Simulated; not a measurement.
Crystal: TiO2.

```xyz
9
Lattice="2.9683 0.0000 0.0000 0.0002 4.7076 0.0000 1.4836 0.2424 7.0835" Properties=species:S:1:pos:R:3 pbc="T T T"
Ti    0.0111    0.0020    0.0050
Ti    1.4933    2.3377    2.2452
Ti    2.9797    2.6161    4.8486
O     1.4969    0.9041    0.9105
O     2.9795    1.5111    3.2009
O     1.4967    1.6498    5.7110
O     2.9804    3.3042    1.3825
O     1.4963    3.4427    3.8925
O     2.9811    4.0496    6.1826
```

The cell comes from a database or a generator and needn't be the stable form of this composition.

Program: an electronic-structure code. Alike in all runs: task band structure; potentials or basis built-in PAW; no spin polarisation; cell as given; k mesh 9 × 6 × 4; smearing fermi-dirac 0.05 eV.

Question: Order these runs on this cell by their pressure, lowest first.
A. level LDA; cutoff (eV) 420
B. level r2SCAN+U; U Ti d U = 3 eV; cutoff (eV) 500; hubbard projectors ortho-atomic (the default); double counting fll (the default)
C. level RPBE; cutoff (eV) 420

Answer: A (-8.7 GPa), B (1.5 GPa), C (8.4 GPa).

Caveats: the PAW data sets come from PBE, with cores solved anew for the run's functional, which leaves a small shift of forces and pressure.

Runs at the PBE level aren't shown here.

Wall time of the runs with 9 atoms in the input: RPBE band structure, 20 s; LDA band structure, 25 s; r2SCAN+U band structure, 48 s. They ran on 4 threads of Arm Neoverse V2. The times give a sense of scale, and aren't a controlled comparison. The hosts were shared with other jobs. The program was a development build.
